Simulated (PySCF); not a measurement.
# From one method to the next for SnS

Aim: see what other levels and later steps give for SnS.

Program: PySCF 2.14.0. Level of theory: each script names its method and basis. These are calculated values, not measurements.

3 further runs of the same task are left out: 2 for a known fault of the program, 1 that didn't finish.

## (1) Starting geometry

SnS: 2 atoms, charge 0, spin multiplicity 1.

Bond lengths: Sn1–S2 2.335 Å.

## (2) The base run

Input file input.py:

```python
from pyscf import gto, scf, mp

mol = gto.M(
    atom='Sn 0 0 0; S 0 0 2.335',
    basis='crenbl',
    ecp={'Sn': 'crenbl', 'S': 'crenbl'},
    charge=0,
    spin=0,
    symmetry=True,
    verbose=4,
)
mf = scf.RHF(mol)
mf.kernel()
mp.MP2(mf).kernel()
mf.dip_moment()
print('orbital energies (hartree):', mf.mo_energy[..., max(0, mol.nelec[1]-3):mol.nelec[0]+3].round(4))
```

Run with:

```console
$ python input.py
```

Its log is not repeated here.

It gives: E(SCF) = -77.997000 Eh, 10 cycles, E(MP2) − E(SCF) = -0.29382 Eh, μ = 5.23 D (of the SCF density).

The bond length is a typed value, not an optimised one.

## (3) Blyp (RKS)

Variant 1 changes functional: none (Hartree–Fock) → blyp; SCF type: RHF → RKS; step after the SCF: mp2 → analyze.

Changes to input.py since step 2:

```diff
@@ -1,2 +1,2 @@
-from pyscf import gto, scf, mp
+from pyscf import gto, dft
 
@@ -11,5 +11,5 @@
 )
-mf = scf.RHF(mol)
+mf = dft.RKS(mol, xc='blyp')
 mf.kernel()
-mp.MP2(mf).kernel()
+mf.mulliken_pop()
 mf.dip_moment()
```

Run with:

```console
$ python input.py
```

Standard output:

```text
PySCF version 2.14.0

[INPUT] verbose = 4
[INPUT] num. atoms = 2
[INPUT] num. electrons = 20
[INPUT] charge = 0
[INPUT] spin (= nelec alpha-beta = 2S) = 0
[INPUT] symmetry True subgroup None
[INPUT] Mole.unit = angstrom
[INPUT] Symbol           X                Y                Z      unit          X                Y                Z       unit  Magmom
[INPUT]  1 Sn     0.000000000000   0.000000000000   0.000000000000 AA    0.000000000000   0.000000000000   0.000000000000 Bohr   0.0
[INPUT]  2 S      0.000000000000   0.000000000000   2.335000000000 AA    0.000000000000   0.000000000000   4.412510500859 Bohr   0.0

nuclear repulsion = 19.0367818917687
point group symmetry = Coov
symmetry origin: [0.         0.         1.06969952]
symmetry axis x: [1. 0. 0.]
symmetry axis y: [0. 1. 0.]
symmetry axis z: [0. 0. 1.]
num. orbitals of irrep A1 = 18
num. orbitals of irrep E1x = 11
num. orbitals of irrep E1y = 11
num. orbitals of irrep E2x = 4
num. orbitals of irrep E2y = 4
number of shells = 18
number of NR pGTOs = 48
number of NR cGTOs = 48
basis = crenbl
ecp = {'Sn': 'crenbl', 'S': 'crenbl'}

******** <class 'pyscf.dft.rks_symm.SymAdaptedRKS'> ********
method = SymAdaptedRKS
initial guess = minao
damping factor = 0
level_shift factor = 0
DIIS = <class 'pyscf.scf.diis.CDIIS'>
diis_start_cycle = 1
diis_space = 8
diis_damp = 0
SCF conv_tol = 1e-09
SCF conv_tol_grad = None
SCF max_cycles = 50
direct_scf = True
direct_scf_tol = 1e-13
XC library pyscf.dft.libxc version 7.0.0
    S. Lehtola, C. Steigemann, M. J.T. Oliveira, and M. A.L. Marques.,  SoftwareX 7, 1–5 (2018)
XC functionals = blyp
    A. D. Becke.,  Phys. Rev. A 38, 3098 (1988)
    C. Lee, W. Yang, and R. G. Parr.,  Phys. Rev. B 37, 785 (1988)
    B. Miehlich, A. Savin, H. Stoll, and H. Preuss.,  Chem. Phys. Lett. 157, 200 (1989)
radial grids:
    Treutler-Ahlrichs [JCP 102, 346 (1995); DOI:10.1063/1.469408] (M4) radial grids

becke partition: Becke, JCP 88, 2547 (1988); DOI:10.1063/1.454033
pruning grids: <function nwchem_prune>
grids dens level: 3
symmetrized grids: True
atomic radii adjust function: <function treutler_atomic_radii_adjust>
small_rho_cutoff = 0
Freeze 0 electrons in irreps []
    20 free electrons in irreps A1 E1x E1y E2x E2y
Set gradient conv threshold to 3.16228e-05
Initial guess from minao.
tot grids = 40840
init E= -66.350973507872
HOMO (E1y) = -0.527043736328973  LUMO (E1y) = -0.43175542173502  gap/eV = 2.59293
cycle= 1 E= -79.5558833650273  delta_E= -13.2  |g|=  2.1  |ddm|=  3.8
HOMO (A1) = -0.133479239989964  LUMO (E1y) = -0.0112577439876552  gap/eV = 3.32582
cycle= 2 E= -79.6085998924218  delta_E= -0.0527  |g|=  1.7  |ddm|=   11
HOMO (A1) = -0.174209104414824  LUMO (E1y) = -0.0794946275463091  gap/eV = 2.57731
cycle= 3 E= -78.9877712232685  delta_E= 0.621  |g|= 1.53  |ddm|= 5.14
HOMO (A1) = -0.224497954251972  LUMO (E1y) = -0.102807343362676  gap/eV = 3.31137
cycle= 4 E= -80.1319533122891  delta_E= -1.14  |g|= 0.262  |ddm|= 1.99
HOMO (E1y) = -0.207234813448084  LUMO (E1y) = -0.108174066153047  gap/eV = 2.69558
cycle= 5 E= -80.1627951191552  delta_E= -0.0308  |g|= 0.0762  |ddm|= 0.491
HOMO (E1y) = -0.209537700333366  LUMO (E1y) = -0.10940378840812  gap/eV = 2.72478
cycle= 6 E= -80.164170470661  delta_E= -0.00138  |g|= 0.0415  |ddm|= 0.0694
HOMO (E1y) = -0.210158641733368  LUMO (E1y) = -0.10927442663973  gap/eV = 2.74520
cycle= 7 E= -80.1647485620204  delta_E= -0.000578  |g|= 0.0219  |ddm|= 0.027
HOMO (E1y) = -0.211167049790816  LUMO (E1y) = -0.109188474464991  gap/eV = 2.77498
cycle= 8 E= -80.1649669119145  delta_E= -0.000218  |g|= 0.00306  |ddm|= 0.0236
HOMO (E1y) = -0.211175220424913  LUMO (E1y) = -0.109077719094927  gap/eV = 2.77821
cycle= 9 E= -80.1649711920531  delta_E= -4.28e-06  |g|= 0.00022  |ddm|= 0.00505
HOMO (E1y) = -0.211194462895998  LUMO (E1y) = -0.109087077373596  gap/eV = 2.77848
cycle= 10 E= -80.1649712124158  delta_E= -2.04e-08  |g|= 1.49e-05  |ddm|= 0.000298
HOMO (E1y) = -0.211194979528091  LUMO (E1y) = -0.109086231216827  gap/eV = 2.77852
cycle= 11 E= -80.1649712124895  delta_E= -7.37e-11  |g|= 9.72e-06  |ddm|= 3.41e-05
HOMO (E1y) = -0.211192880219553  LUMO (E1y) = -0.109086480381515  gap/eV = 2.77846
Extra cycle  E= -80.1649712118352  delta_E= 6.54e-10  |g|= 3.91e-05  |ddm|= 5.56e-05
converged SCF energy = -80.1649712118352
 ** Mulliken pop  **
pop of  0 Sn 5s          -1.09598
pop of  0 Sn 6s           1.64782
pop of  0 Sn 7s           1.40267
pop of  0 Sn 5px         -0.01062
pop of  0 Sn 5py         -0.01062
pop of  0 Sn 5pz         -0.02672
pop of  0 Sn 6px          0.22804
pop of  0 Sn 6py          0.22804
pop of  0 Sn 6pz          0.53487
pop of  0 Sn 7px          0.25350
pop of  0 Sn 7py          0.25350
pop of  0 Sn 7pz          0.18137
pop of  0 Sn 4dxy         0.55351
pop of  0 Sn 4dyz         0.55532
pop of  0 Sn 4dz^2        0.55664
pop of  0 Sn 4dxz         0.55532
pop of  0 Sn 4dx2-y2      0.55351
pop of  0 Sn 5dxy         0.94169
pop of  0 Sn 5dyz         0.94305
pop of  0 Sn 5dz^2        0.94452
pop of  0 Sn 5dxz         0.94305
pop of  0 Sn 5dx2-y2      0.94169
pop of  0 Sn 6dxy         0.45066
pop of  0 Sn 6dyz         0.44624
pop of  0 Sn 6dz^2        0.44373
pop of  0 Sn 6dxz         0.44624
pop of  0 Sn 6dx2-y2      0.45066
pop of  0 Sn 7dxy         0.05414
pop of  0 Sn 7dyz         0.07820
pop of  0 Sn 7dz^2        0.09122
pop of  0 Sn 7dxz         0.07820
pop of  0 Sn 7dx2-y2      0.05414
pop of  1 S 3s           -0.00006
pop of  1 S 4s           -0.22961
pop of  1 S 5s            1.27264
pop of  1 S 6s            0.91185
pop of  1 S 3px          -0.00039
pop of  1 S 3py          -0.00039
pop of  1 S 3pz          -0.00039
pop of  1 S 4px          -0.00732
pop of  1 S 4py          -0.00732
pop of  1 S 4pz          -0.00778
pop of  1 S 5px           0.67025
pop of  1 S 5py           0.67025
pop of  1 S 5pz           0.71118
pop of  1 S 6px           0.84373
pop of  1 S 6py           0.84373
pop of  1 S 6pz           0.66203
 ** Mulliken atomic charges  **
charge of    0Sn =      0.33240
charge of    1S =     -0.33240
Dipole moment(X, Y, Z, Debye):  0.00000,  0.00000, -4.13073
orbital energies (hartree): [-0.2192 -0.2112 -0.2112 -0.1091 -0.1091 -0.0174]
```

It took 1.4 s on 1 thread, shared host.

Result: E(SCF) = -80.164971 Eh, 11 cycles, μ = 4.13 D.

## (4) Gradient

Variant 2 changes step after the SCF: mp2 → gradient.

Changes to input.py since step 2:

```diff
@@ -1,2 +1,2 @@
-from pyscf import gto, scf, mp
+from pyscf import gto, scf
 
@@ -13,3 +13,3 @@
 mf.kernel()
-mp.MP2(mf).kernel()
+mf.nuc_grad_method().kernel()
 mf.dip_moment()
```

Run with:

```console
$ python input.py
```

Standard output:

```text
PySCF version 2.14.0

[INPUT] verbose = 4
[INPUT] num. atoms = 2
[INPUT] num. electrons = 20
[INPUT] charge = 0
[INPUT] spin (= nelec alpha-beta = 2S) = 0
[INPUT] symmetry True subgroup None
[INPUT] Mole.unit = angstrom
[INPUT] Symbol           X                Y                Z      unit          X                Y                Z       unit  Magmom
[INPUT]  1 Sn     0.000000000000   0.000000000000   0.000000000000 AA    0.000000000000   0.000000000000   0.000000000000 Bohr   0.0
[INPUT]  2 S      0.000000000000   0.000000000000   2.335000000000 AA    0.000000000000   0.000000000000   4.412510500859 Bohr   0.0

nuclear repulsion = 19.0367818917687
point group symmetry = Coov
symmetry origin: [0.         0.         1.06969952]
symmetry axis x: [1. 0. 0.]
symmetry axis y: [0. 1. 0.]
symmetry axis z: [0. 0. 1.]
num. orbitals of irrep A1 = 18
num. orbitals of irrep E1x = 11
num. orbitals of irrep E1y = 11
num. orbitals of irrep E2x = 4
num. orbitals of irrep E2y = 4
number of shells = 18
number of NR pGTOs = 48
number of NR cGTOs = 48
basis = crenbl
ecp = {'Sn': 'crenbl', 'S': 'crenbl'}

******** <class 'pyscf.scf.hf_symm.SymAdaptedRHF'> ********
method = SymAdaptedRHF
initial guess = minao
damping factor = 0
level_shift factor = 0
DIIS = <class 'pyscf.scf.diis.CDIIS'>
diis_start_cycle = 1
diis_space = 8
diis_damp = 0
SCF conv_tol = 1e-09
SCF conv_tol_grad = None
SCF max_cycles = 50
direct_scf = True
direct_scf_tol = 1e-13
Freeze 0 electrons in irreps []
    20 free electrons in irreps A1 E1x E1y E2x E2y
Set gradient conv threshold to 3.16228e-05
Initial guess from minao.
init E= -63.8701286162105
HOMO (E1y) = -0.540422065043671  LUMO (E1y) = -0.349247347178078  gap/eV = 5.20213
cycle= 1 E= -77.7812063299619  delta_E= -13.9  |g|= 1.29  |ddm|= 4.58
HOMO (A1) = -0.306609487255976  LUMO (E1y) = 0.0341500796694876  gap/eV = 9.27254
cycle= 2 E= -77.9593987202087  delta_E= -0.178  |g|= 0.521  |ddm|= 3.94
HOMO (E1y) = -0.316336323782537  LUMO (E1y) = -0.00588956709688304  gap/eV = 8.44769
cycle= 3 E= -77.9948012544279  delta_E= -0.0354  |g|= 0.0712  |ddm|= 0.907
HOMO (E1y) = -0.342821295060527  LUMO (E1y) = -0.00495831281903558  gap/eV = 9.19372
cycle= 4 E= -77.9964732787414  delta_E= -0.00167  |g|= 0.0341  |ddm|= 0.19
HOMO (E1y) = -0.336163072737089  LUMO (E1y) = -0.00624285664482516  gap/eV = 8.97759
cycle= 5 E= -77.996958232731  delta_E= -0.000485  |g|= 0.00451  |ddm|= 0.058
HOMO (E1y) = -0.336538496975405  LUMO (E1y) = -0.00622046986006475  gap/eV = 8.98841
cycle= 6 E= -77.9969938292208  delta_E= -3.56e-05  |g|= 0.00171  |ddm|= 0.0271
HOMO (E1y) = -0.33643908725743  LUMO (E1y) = -0.00621027822457609  gap/eV = 8.98598
cycle= 7 E= -77.9969991099039  delta_E= -5.28e-06  |g|= 0.000548  |ddm|= 0.00908
HOMO (E1y) = -0.336422921559207  LUMO (E1y) = -0.00621228082977354  gap/eV = 8.98549
cycle= 8 E= -77.9969996215335  delta_E= -5.12e-07  |g|= 5.74e-05  |ddm|= 0.00376
HOMO (E1y) = -0.336424926980122  LUMO (E1y) = -0.0062066324215817  gap/eV = 8.98570
cycle= 9 E= -77.9969996235241  delta_E= -1.99e-09  |g|= 7.15e-06  |ddm|= 0.000215
HOMO (E1y) = -0.336425363990379  LUMO (E1y) = -0.00620779917265546  gap/eV = 8.98568
cycle= 10 E= -77.996999623572  delta_E= -4.78e-11  |g|= 5.39e-07  |ddm|= 3.61e-05
HOMO (E1y) = -0.336425422734267  LUMO (E1y) = -0.00620792129413128  gap/eV = 8.98568
Extra cycle  E= -77.9969996235722  delta_E= -2.27e-13  |g|= 1.93e-07  |ddm|= 1.59e-06
converged SCF energy = -77.9969996235722

******** <class 'pyscf.grad.rhf.Gradients'> for <class 'pyscf.scf.hf_symm.SymAdaptedRHF'> ********
unit = Eh/Bohr
--------------- SymAdaptedRHF gradients ---------------
         x                y                z
0 Sn     0.0000000000     0.0000000000    -0.0429871897
1 S     0.0000000000     0.0000000000     0.0429871897
----------------------------------------------
Dipole moment(X, Y, Z, Debye):  0.00000,  0.00000, -5.22934
orbital energies (hartree): [-0.3491 -0.3364 -0.3364 -0.0062 -0.0062  0.1054]
```

Run time: 1 s. Hardware: 1 thread, shared host.

Result: E(SCF) = -77.997000 Eh (no change), 10 cycles, μ = 5.23 D, gradient on the second atom 0.0430 Eh/bohr.

## (5) SCF alone

Variant 3 changes step after the SCF: mp2 → none.

Changes to input.py since step 2:

```diff
@@ -1,2 +1,2 @@
-from pyscf import gto, scf, mp
+from pyscf import gto, scf
 
@@ -13,3 +13,2 @@
 mf.kernel()
-mp.MP2(mf).kernel()
 mf.dip_moment()
```

Run with:

```console
$ python input.py
```

Standard output:

```text
PySCF version 2.14.0

[INPUT] verbose = 4
[INPUT] num. atoms = 2
[INPUT] num. electrons = 20
[INPUT] charge = 0
[INPUT] spin (= nelec alpha-beta = 2S) = 0
[INPUT] symmetry True subgroup None
[INPUT] Mole.unit = angstrom
[INPUT] Symbol           X                Y                Z      unit          X                Y                Z       unit  Magmom
[INPUT]  1 Sn     0.000000000000   0.000000000000   0.000000000000 AA    0.000000000000   0.000000000000   0.000000000000 Bohr   0.0
[INPUT]  2 S      0.000000000000   0.000000000000   2.335000000000 AA    0.000000000000   0.000000000000   4.412510500859 Bohr   0.0

nuclear repulsion = 19.0367818917687
point group symmetry = Coov
symmetry origin: [0.         0.         1.06969952]
symmetry axis x: [1. 0. 0.]
symmetry axis y: [0. 1. 0.]
symmetry axis z: [0. 0. 1.]
num. orbitals of irrep A1 = 18
num. orbitals of irrep E1x = 11
num. orbitals of irrep E1y = 11
num. orbitals of irrep E2x = 4
num. orbitals of irrep E2y = 4
number of shells = 18
number of NR pGTOs = 48
number of NR cGTOs = 48
basis = crenbl
ecp = {'Sn': 'crenbl', 'S': 'crenbl'}

******** <class 'pyscf.scf.hf_symm.SymAdaptedRHF'> ********
method = SymAdaptedRHF
initial guess = minao
damping factor = 0
level_shift factor = 0
DIIS = <class 'pyscf.scf.diis.CDIIS'>
diis_start_cycle = 1
diis_space = 8
diis_damp = 0
SCF conv_tol = 1e-09
SCF conv_tol_grad = None
SCF max_cycles = 50
direct_scf = True
direct_scf_tol = 1e-13
Freeze 0 electrons in irreps []
    20 free electrons in irreps A1 E1x E1y E2x E2y
Set gradient conv threshold to 3.16228e-05
Initial guess from minao.
init E= -63.8701286162105
HOMO (E1y) = -0.540422065043671  LUMO (E1y) = -0.349247347178078  gap/eV = 5.20213
cycle= 1 E= -77.7812063299619  delta_E= -13.9  |g|= 1.29  |ddm|= 4.58
HOMO (A1) = -0.306609487255976  LUMO (E1y) = 0.0341500796694876  gap/eV = 9.27254
cycle= 2 E= -77.9593987202087  delta_E= -0.178  |g|= 0.521  |ddm|= 3.94
HOMO (E1y) = -0.316336323782537  LUMO (E1y) = -0.00588956709688304  gap/eV = 8.44769
cycle= 3 E= -77.9948012544279  delta_E= -0.0354  |g|= 0.0712  |ddm|= 0.907
HOMO (E1y) = -0.342821295060527  LUMO (E1y) = -0.00495831281903558  gap/eV = 9.19372
cycle= 4 E= -77.9964732787414  delta_E= -0.00167  |g|= 0.0341  |ddm|= 0.19
HOMO (E1y) = -0.336163072737089  LUMO (E1y) = -0.00624285664482516  gap/eV = 8.97759
cycle= 5 E= -77.996958232731  delta_E= -0.000485  |g|= 0.00451  |ddm|= 0.058
HOMO (E1y) = -0.336538496975405  LUMO (E1y) = -0.00622046986006475  gap/eV = 8.98841
cycle= 6 E= -77.9969938292208  delta_E= -3.56e-05  |g|= 0.00171  |ddm|= 0.0271
HOMO (E1y) = -0.33643908725743  LUMO (E1y) = -0.00621027822457609  gap/eV = 8.98598
cycle= 7 E= -77.9969991099039  delta_E= -5.28e-06  |g|= 0.000548  |ddm|= 0.00908
HOMO (E1y) = -0.336422921559207  LUMO (E1y) = -0.00621228082977354  gap/eV = 8.98549
cycle= 8 E= -77.9969996215335  delta_E= -5.12e-07  |g|= 5.74e-05  |ddm|= 0.00376
HOMO (E1y) = -0.336424926980122  LUMO (E1y) = -0.0062066324215817  gap/eV = 8.98570
cycle= 9 E= -77.9969996235241  delta_E= -1.99e-09  |g|= 7.15e-06  |ddm|= 0.000215
HOMO (E1y) = -0.336425363990379  LUMO (E1y) = -0.00620779917265546  gap/eV = 8.98568
cycle= 10 E= -77.996999623572  delta_E= -4.78e-11  |g|= 5.39e-07  |ddm|= 3.61e-05
HOMO (E1y) = -0.336425422734267  LUMO (E1y) = -0.00620792129413128  gap/eV = 8.98568
Extra cycle  E= -77.9969996235722  delta_E= -2.27e-13  |g|= 1.93e-07  |ddm|= 1.59e-06
converged SCF energy = -77.9969996235722
Dipole moment(X, Y, Z, Debye):  0.00000,  0.00000, -5.22934
orbital energies (hartree): [-0.3491 -0.3364 -0.3364 -0.0062 -0.0062  0.1054]
```

It took 0.56 s on 1 thread, shared host.

This run: E(SCF) = -77.997000 Eh (no change), 10 cycles, μ = 5.23 D.

## (6) All runs together

| run | E(SCF) (hartree) | from base (eV) | cycles | gap (eV) | SCF dipole (D) | after the SCF |
| --- | --- | --- | --- | --- | --- | --- |
| base | -77.997000 | 0 | 10 | 8.99 | 5.23 | MP2 correlation -7.995 eV |
| blyp (RKS) | -80.164971 | not comparable | 11 | 2.78 | 4.13 | n/a |
| gradient | -77.997000 | 0.0000 | 10 | 8.99 | 5.23 | n/a |
| SCF alone | -77.997000 | 0.0000 | 10 | 8.99 | 5.23 | n/a |

Wall time on 1 thread, shared host, start-up included: base 0.74 s; blyp (RKS) 1.4 s; gradient 1 s; SCF alone 0.56 s.

**Reading.** Total energies of different functionals can't be compared with each other; differences within one functional can.
